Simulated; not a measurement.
# C2H8NSi radical: a spread of methods and bases

How do the results and run time of C2H8NSi radical respond when the settings are drawn wide?

Method: the settings change from run to run; program: unnamed code, Gaussian basis.

### 1 The geometry

An earlier PBE0-D4 in a triple-zeta def2 set relaxation fixed the geometry.

SMILES `CN(C)[SiH2]`, 12 atoms, charge 0, spin multiplicity 2.

Atoms are counted from 1 here; the program's logs count them from 0.

Bond lengths: C1–N2 1.441 Å, C1–H5 1.097 Å, C1–H6 1.099 Å, C1–H7 1.091 Å, N2–C3 1.441 Å, N2–Si4 1.724 Å, C3–H8 1.099 Å, C3–H9 1.097 Å, C3–H10 1.091 Å, Si4–H11 1.495 Å, Si4–H12 1.495 Å. Angles: N2–C1–H5 110.4°, N2–C1–H6 112.2°, N2–C1–H7 110.5°, H5–C1–H6 107.6°, H5–C1–H7 107.9°, H6–C1–H7 108.1°, C1–N2–C3 113.9°, C1–N2–Si4 121.8°, C3–N2–Si4 121.8°, N2–C3–H8 112.2°, N2–C3–H9 110.4°, N2–C3–H10 110.5°, H8–C3–H9 107.6°, H8–C3–H10 108.1°, H9–C3–H10 107.9°, N2–Si4–H11 106.6°, N2–Si4–H12 106.7°, H11–Si4–H12 110.7°.

### 2 PBEsol/def2-SVP

This run has charge -1, multiplicity 1, density fitting with def2-universal-jkfit, relativity set to none, the search for lower states set to light.

in.yaml

```yaml
crystal:
  periodic: [false, false, false]
  atoms:
    - {symbol: C, position_ang: [-0.374340, 1.052125, -0.802338]}
    - {symbol: N, position_ang: [-0.051955, -0.102348, -0.002787]}
    - {symbol: C, position_ang: [1.123312, 0.061853, 0.814412]}
    - {symbol: Si, position_ang: [-1.205791, -1.345200, 0.305153]}
    - {symbol: H, position_ang: [0.455586, 1.292108, -1.478814]}
    - {symbol: H, position_ang: [-0.569558, 1.941737, -0.187280]}
    - {symbol: H, position_ang: [-1.259073, 0.859533, -1.411774]}
    - {symbol: H, position_ang: [1.019283, 0.889764, 1.529658]}
    - {symbol: H, position_ang: [1.998306, 0.273378, 0.187038]}
    - {symbol: H, position_ang: [1.327067, -0.850403, 1.377920]}
    - {symbol: H, position_ang: [-1.956297, -1.558672, -0.970509]}
    - {symbol: H, position_ang: [-0.429538, -2.569173, 0.673322]}
basis:
  gaussian: {orbitals: def2-SVP, fitting: {mean_field: def2-universal-jkfit}}
total_charge: -1
hamiltonian: {xc: {name: PBEsol}, pseudopotentials: {relativity: none}}
scf: {lower_state_search: light}
```

Started as:

```bash
> dft run in.yaml --threads 4 --pin off --events-out ev --progress --plain --max-ram 10444MiB
```

The program printed:

```text
Functional definition: PBEsol
  name "PBEsol"
  cite "Perdew et al., Phys. Rev. Lett. 100, 136406 (2008) doi:10.1103/PhysRevLett.100.136406"
  cite "Perdew, Burke & Ernzerhof, Phys. Rev. Lett. 77, 3865 (1996) doi:10.1103/PhysRevLett.77.3865"
  parent pbesol
  exchange = pbesol_x
  correlation = pbesol_c
499 factors; integrals over basis functions are off by at most 3.5e-1 eV
mean field evaluation 1: about -11522.4660 eV, gradient 3.5e1 eV
mean field evaluation 2: about -11520.5861 eV, gradient 4.5e1 eV
mean field evaluation 4: about -11526.0383 eV, gradient 3.9e0 eV
mean field evaluation 8: about -11526.0638 eV, gradient 4.0e-2 eV
mean field -11526.06377956 eV, -423.5750312521 hartree, gradient 5.6e-5 eV, S^2 0.000000; 0 other end points of the search recorded, 0 dependent functions left out
reference -11526.06381489 eV, -423.5750325504 hartree; 21, 21 occupied and 79, 79 virtual orbitals, 499 factors
Total energy: -11526.06381489 eV, -423.5750325504 hartree
```

Wall time 0.5 s (4 threads of AMD EPYC 9R14, shared host).

### 3 SVWN5/STO-3G

This run has restricted open-shell orbitals, finite nuclei, a point charge of 2.00 e beside it.

Changes to in.yaml since step 2:

```diff
@@ -16,5 +16,4 @@
 basis:
-  gaussian: {orbitals: def2-SVP, fitting: {mean_field: def2-universal-jkfit}}
-total_charge: -1
-hamiltonian: {xc: {name: PBEsol}, pseudopotentials: {relativity: none}}
-scf: {lower_state_search: light}
+  gaussian: {orbitals: STO-3G, nuclear_model: gaussian, point_charges: [{charge: 2.00, position_ang: [6.587, -0.460, -0.556]}]}
+magnetization: {spin_polarized: false, initial_magnetization: 1}
+hamiltonian: {xc: {name: SVWN5}}
```

Same command.

The program printed:

```text
Functional definition: SVWN5
  name "SVWN5"
  cite "Dirac, Proc. Camb. Phil. Soc. 26, 376 (1930) doi:10.1017/S0305004100016108"
  cite "Slater, Phys. Rev. 81, 385 (1951) doi:10.1103/PhysRev.81.385"
  cite "Vosko, Wilk & Nusair, Can. J. Phys. 58, 1200 (1980) doi:10.1139/p80-159"
  exchange = slater_x
  correlation = vwn5_c
416 factors; integrals over basis functions are off by at most 3.1e-5 eV
mean field evaluation 1: about -11366.8606 eV, gradient 1.8e1 eV
mean field evaluation 2: about -11366.7521 eV, gradient 1.8e1 eV
mean field evaluation 4: about -11367.6009 eV, gradient 6.7e0 eV
mean field evaluation 8: about -11367.7763 eV, gradient 6.1e-2 eV
mean field evaluation 16: about -11112.6704 eV, gradient 1.4e2 eV
mean field -11367.77631604 eV, -417.7580742591 hartree, gradient 1.3e-5 eV, S^2 0.750000; 0 other end points of the search recorded, 0 dependent functions left out
reference -11367.77633776 eV, -417.7580750571 hartree; 21, 20 occupied and 11, 12 virtual orbitals, 416 factors
Total energy: -11367.77633776 eV, -417.7580750571 hartree
```

It took 0.25 s on 4 threads of AMD EPYC 9R14, shared host.

### 4 B3LYP5/def2-mTZVPP

Options: multiplicity 4.

Changes to in.yaml since step 3:

```diff
@@ -16,4 +16,4 @@
 basis:
-  gaussian: {orbitals: STO-3G, nuclear_model: gaussian, point_charges: [{charge: 2.00, position_ang: [6.587, -0.460, -0.556]}]}
-magnetization: {spin_polarized: false, initial_magnetization: 1}
-hamiltonian: {xc: {name: SVWN5}}
+  gaussian: {orbitals: def2-mTZVPP}
+magnetization: {spin_polarized: true, initial_magnetization: 3}
+hamiltonian: {xc: {name: B3LYP5}}
```

Same command.

The program printed, shortened:

```text
Functional definition: B3LYP5
  name "B3LYP5"
  cite "Stephens, Devlin, Chabalowski & Frisch, J. Phys. Chem. 98, 11623 (1994) doi:10.1021/j100096a001"
  cite "Becke, Phys. Rev. A 38, 3098 (1988) doi:10.1103/PhysRevA.38.3098"
  cite "Lee, Yang & Parr, Phys. Rev. B 37, 785 (1988) doi:10.1103/PhysRevB.37.785"
  cite "Vosko, Wilk & Nusair, Can. J. Phys. 58, 1200 (1980) doi:10.1139/p80-159"
[...]
1235 factors; their error is unknown
[...]
mean field -11562.94684157 eV, -424.9304587810 hartree, gradient 9.3e-6 eV, S^2 3.755834; 2 other end points of the search recorded, 0 dependent functions left out
reference -11562.94710395 eV, -424.9304684231 hartree; 22, 19 occupied and 107, 110 virtual orbitals, 1235 factors
Total energy: -11562.94710395 eV, -424.9304684231 hartree
```

Run time: 1.7 s. Hardware: 4 threads of AMD EPYC 9R14, shared host.

⟨S²⟩ 3.756.

### 5 PBE0/def2-TZVP

Set apart from the defaults: multiplicity 4, atoms shaken by 0.03 Å, density fitting with def2-universal-jkfit, D3(BJ) with three-body dispersion, the search for lower states set to light.

in.yaml

```yaml
crystal:
  periodic: [false, false, false]
  atoms:
    - {symbol: C, position_ang: [-0.363848, 1.063949, -0.830520]}
    - {symbol: N, position_ang: [-0.052880, -0.072539, 0.001454]}
    - {symbol: C, position_ang: [1.133901, 0.021815, 0.841972]}
    - {symbol: Si, position_ang: [-1.200683, -1.277795, 0.291754]}
    - {symbol: H, position_ang: [0.489265, 1.304285, -1.478126]}
    - {symbol: H, position_ang: [-0.534323, 1.930657, -0.197837]}
    - {symbol: H, position_ang: [-1.229262, 0.826948, -1.438574]}
    - {symbol: H, position_ang: [1.021636, 0.935925, 1.525254]}
    - {symbol: H, position_ang: [2.044294, 0.300880, 0.154350]}
    - {symbol: H, position_ang: [1.250869, -0.846580, 1.340590]}
    - {symbol: H, position_ang: [-1.966948, -1.607131, -0.964196]}
    - {symbol: H, position_ang: [-0.403230, -2.606324, 0.665052]}
basis:
  gaussian: {orbitals: def2-TZVP, fitting: {mean_field: def2-universal-jkfit}}
magnetization: {spin_polarized: true, initial_magnetization: 3}
hamiltonian: {xc: {name: PBE0}, dispersion: d3bjatm}
scf: {lower_state_search: light}
```

Launched as before.

The program printed:

```text
Functional definition: PBE0
  name "PBE0"
  cite "Adamo & Barone, J. Chem. Phys. 110, 6158 (1999) doi:10.1063/1.478522"
  cite "Perdew, Burke & Ernzerhof, Phys. Rev. Lett. 77, 3865 (1996) doi:10.1103/PhysRevLett.77.3865"
  parent pbe
  parameter a = 0.25
  parameter kappa = 0.804
  parameter beta = 0.06672455060314922
  exchange = (1 - a)*pbe_x(kappa = kappa, mu = beta*pi^2/3) + a*exact_x
  correlation = pbe_c(beta = beta)
499 factors; integrals over basis functions are off by at most 7.2e-1 eV
mean field evaluation 1: about -11551.0055 eV, gradient 3.8e1 eV
mean field evaluation 2: about -11547.1819 eV, gradient 4.8e1 eV
mean field evaluation 4: about -11558.4452 eV, gradient 4.3e0 eV
mean field evaluation 8: about -11558.5298 eV, gradient 1.5e-1 eV
mean field evaluation 16: about -11558.5304 eV, gradient 8.4e-4 eV
mean field -11558.53041505 eV, -424.7681580998 hartree, gradient 2.6e-5 eV, S^2 3.757940; 2 other end points of the search recorded, 0 dependent functions left out
reference -11558.53045149 eV, -424.7681594389 hartree; 22, 19 occupied and 156, 159 virtual orbitals, 499 factors
Total energy: -11558.74997263 eV, -424.7762266919 hartree
```

It took 2.4 s on 4 threads of AMD EPYC 9R14, shared host.

⟨S²⟩ 3.758.

### 6 B2PLYP/def2-SVP

This run has charge +1, multiplicity 1, the search for lower states set to off.

in.yaml

```yaml
crystal:
  periodic: [false, false, false]
  atoms:
    - {symbol: C, position_ang: [-0.374340, 1.052125, -0.802338]}
    - {symbol: N, position_ang: [-0.051955, -0.102348, -0.002787]}
    - {symbol: C, position_ang: [1.123312, 0.061853, 0.814412]}
    - {symbol: Si, position_ang: [-1.205791, -1.345200, 0.305153]}
    - {symbol: H, position_ang: [0.455586, 1.292108, -1.478814]}
    - {symbol: H, position_ang: [-0.569558, 1.941737, -0.187280]}
    - {symbol: H, position_ang: [-1.259073, 0.859533, -1.411774]}
    - {symbol: H, position_ang: [1.019283, 0.889764, 1.529658]}
    - {symbol: H, position_ang: [1.998306, 0.273378, 0.187038]}
    - {symbol: H, position_ang: [1.327067, -0.850403, 1.377920]}
    - {symbol: H, position_ang: [-1.956297, -1.558672, -0.970509]}
    - {symbol: H, position_ang: [-0.429538, -2.569173, 0.673322]}
basis:
  gaussian: {orbitals: def2-SVP}
total_charge: 1
hamiltonian: {xc: {name: B2PLYP}}
scf: {lower_state_search: off}
output: {forces: true}
```

Same command.

The program printed, shortened:

```text
Functional definition: B2PLYP
  name "B2PLYP"
  cite "Grimme, J. Chem. Phys. 124, 034108 (2006) doi:10.1063/1.2148954"
  cite "Becke, Phys. Rev. A 38, 3098 (1988) doi:10.1103/PhysRevA.38.3098"
  cite "Lee, Yang & Parr, Phys. Rev. B 37, 785 (1988) doi:10.1103/PhysRevB.37.785"
[...]
1014 factors; integrals over basis functions are off by at most 1.4e-3 eV
[...]
mean field -11545.96008662 eV, -424.3062070506 hartree, gradient 4.2e-6 eV, S^2 0.000000; 0 other end points of the search recorded, 0 dependent functions left out; unrestricted orbitals would lower it
8 core orbitals not correlated: weight in the atoms' cores, before any rotation towards them, 1.000 or more for the frozen orbitals, at most 0.000 for the correlated occupied ones
reference -11545.96025064 eV, -424.3062130781 hartree; 12, 12 occupied and 80, 80 virtual orbitals, 1014 factors
[...]
Atom 3 at    -1.205791    -1.345200     0.305153 Å, force     1.760109    -0.686329    -2.058878 eV/Å
Atom 4 at     0.455586     1.292108    -1.478814 Å, force     0.175338    -0.106057     0.008799 eV/Å
Atom 5 at    -0.569558     1.941737    -0.187280 Å, force     0.096399    -0.005789     0.159940 eV/Å
Atom 6 at    -1.259073     0.859533    -1.411774 Å, force    -0.155562    -0.013089    -0.144598 eV/Å
Atom 7 at     1.019283     0.889764     1.529658 Å, force    -0.113401     0.132699    -0.066533 eV/Å
Atom 8 at     1.998306     0.273378     0.187038 Å, force    -0.020230     0.023915    -0.202317 eV/Å
Atom 9 at     1.327067    -0.850403     1.377920 Å, force     0.077158    -0.167217     0.106839 eV/Å
Atom 10 at    -1.956297    -1.558672    -0.970509 Å, force    -0.546252     0.367475     0.650120 eV/Å
Atom 11 at    -0.429538    -2.569173     0.673322 Å, force    -0.477409     0.322863     0.725910 eV/Å
Dipole moment:    -0.261110    -0.135676     0.159278 e Å
Checks for a lower state left out: starts, cluster_reference, orbital_swaps, neighbouring_geometries, increment
```

Run time: 2.2 s. Hardware: 4 threads of AMD EPYC 9R14, shared host.

Largest force 2.794 eV/Å.

[end of part 1 of 2]
